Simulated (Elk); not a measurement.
Wanted: the native input for an Elk 11.2.3 (patched build) run.

```
Task                                      : band structure
Functional                                : PBE
Potentials or basis                       : APW+lo
rgkmax                                    : 8
k mesh                                    : 7 × 7 × 8
Occupations                               : fermi-dirac, width 0.05 eV
Spin                                      : no spin polarisation
Band path                                 : G-M-K-G-A-L-H-A
Local orbitals added to the species files : ["Al d"]
tasks                                     : [0, 21]
Muffin-tin radii                          : Sn 2.6, Al 2.2 bohr
gmaxvr                                    : 14
lmaxapw                                   : 10
lmaxo                                     : 10
nrmtscf                                   : 1.5
nempty                                    : 8
epspot                                    : 1e-06
epsengy                                   : 1e-05
maxscl                                    : 120
tforce                                    : yes
```

The system is AlSn.

```xyz
2
Lattice="4.1981 0.0000 0.0000 -2.0991 3.6357 0.0000 0.0000 0.0000 3.3068" Properties=species:S:1:pos:R:3 pbc="T T T"
Sn    0.0000    2.4238    1.6534
Al    0.0000    0.0000    0.0000
```

The cell comes from a database or a generator and needn't be the stable form of this composition.

These files were run (other wordings do the same):

elk.in

```
tasks
  0
  21

xctype
  20

rgkmax
  8.0

gmaxvr
  14.0

lmaxapw
  10

lmaxo
  10

nrmtscf
  1.5

nempty
  8

epspot
  1e-06

epsengy
  1e-05

maxscl
  120

stype
  3

swidth
  0.001837466

tforce
  .true.

plot1d
  8 80
  0.0 0.0 0.0
  0.5 0.0 0.0
  0.3333333333 0.3333333333 0.0
  0.0 0.0 0.0
  0.0 0.0 0.5
  0.5 0.0 0.5
  0.3333333333 0.3333333333 0.5
  0.0 0.0 0.5

sppath
  './'

avec
  7.93326985593 0.00000000000 0.00000000000
  -3.96663492787 6.87041323018 0.00000000000
  0.00000000000 0.00000000000 6.24903516604

atoms
  2
  'Sn.in'
  1
  0.3333333333 0.6666666667 0.5000000000   0.000 0.000 0.000
  'Al.in'
  1
  0.0000000000 0.0000000000 0.0000000000   0.000 0.000 0.000

ngridk
  7 7 8
```

Sn.in

```
 'Sn'                                       : spsymb
 'tin'                                      : spname
  -50.0000                                  : spzn
   216395.0922                              : spmass
  0.282843E-06    2.6000    49.2770    600    : rminsp, rmt, rmaxsp, nrmt
  17                                        : nstsp
   1   0   1   2.00000  T                   : nsp, lsp, ksp, occsp, spcore
   2   0   1   2.00000  T
   2   1   1   2.00000  T
   2   1   2   4.00000  T
   3   0   1   2.00000  T
   3   1   1   2.00000  T
   3   1   2   4.00000  T
   3   2   2   4.00000  T
   3   2   3   6.00000  T
   4   0   1   2.00000  T
   4   1   1   2.00000  F
   4   1   2   4.00000  F
   4   2   2   4.00000  F
   4   2   3   6.00000  F
   5   0   1   2.00000  F
   5   1   1   1.00000  F
   5   1   2   1.00000  F
   1                                        : apword
    0.1500   0  F                           : apwe0, apwdm, apwve
   0                                        : nlx
   5                                        : nlorb
   0   2                                    : lorbl, lorbord
    0.1500   0  F                           : lorbe0, lorbdm, lorbve
    0.1500   1  F
   1   2                                    : lorbl, lorbord
    0.1500   0  F                           : lorbe0, lorbdm, lorbve
    0.1500   1  F
   2   2                                    : lorbl, lorbord
    0.1500   0  F                           : lorbe0, lorbdm, lorbve
    0.1500   1  F
   1   2                                    : lorbl, lorbord
    0.1500   0  F                           : lorbe0, lorbdm, lorbve
   -3.1993   0  T
   2   2                                    : lorbl, lorbord
    0.1500   0  F                           : lorbe0, lorbdm, lorbve
   -0.9327   0  T
```

Al.in

```
 'Al'                                       : spsymb
 'aluminium'                                : spname
  -13.0000                                  : spzn
   49184.33496                              : spmass
  0.554700E-06    2.2000    55.3437    400    : rminsp, rmt, rmaxsp, nrmt
   6                                        : nstsp
   1   0   1   2.00000  T                   : nsp, lsp, ksp, occsp, spcore
   2   0   1   2.00000  T
   2   1   1   2.00000  F
   2   1   2   4.00000  F
   3   0   1   2.00000  F
   3   1   1   1.00000  F
   1                                        : apword
    0.1500   0  F                           : apwe0, apwdm, apwve
   0                                        : nlx
  4    : nlorb
   0   2                                    : lorbl, lorbord
    0.1500   0  F                           : lorbe0, lorbdm, lorbve
    0.1500   1  F
   1   2                                    : lorbl, lorbord
    0.1500   0  F                           : lorbe0, lorbdm, lorbve
    0.1500   1  F
   1   2                                    : lorbl, lorbord
    0.1500   0  F                           : lorbe0, lorbdm, lorbve
   -2.5562   0  T
   2   2
    0.3000   0  F
    0.3000   1  F
```

Potentials or basis: APW+lo.

Run with:

```console
$ OMP_NUM_THREADS=2 elk
```

It gave:

* Band gap along the path: none (metal or under the smearing width)

Caveat: spin-orbit coupling is left out, which moves the levels of the heavy elements; some core charge leaks from the spheres.

It took 41 s on 2 threads of Arm Neoverse V2, on a shared host, peak memory 0.14 GiB.
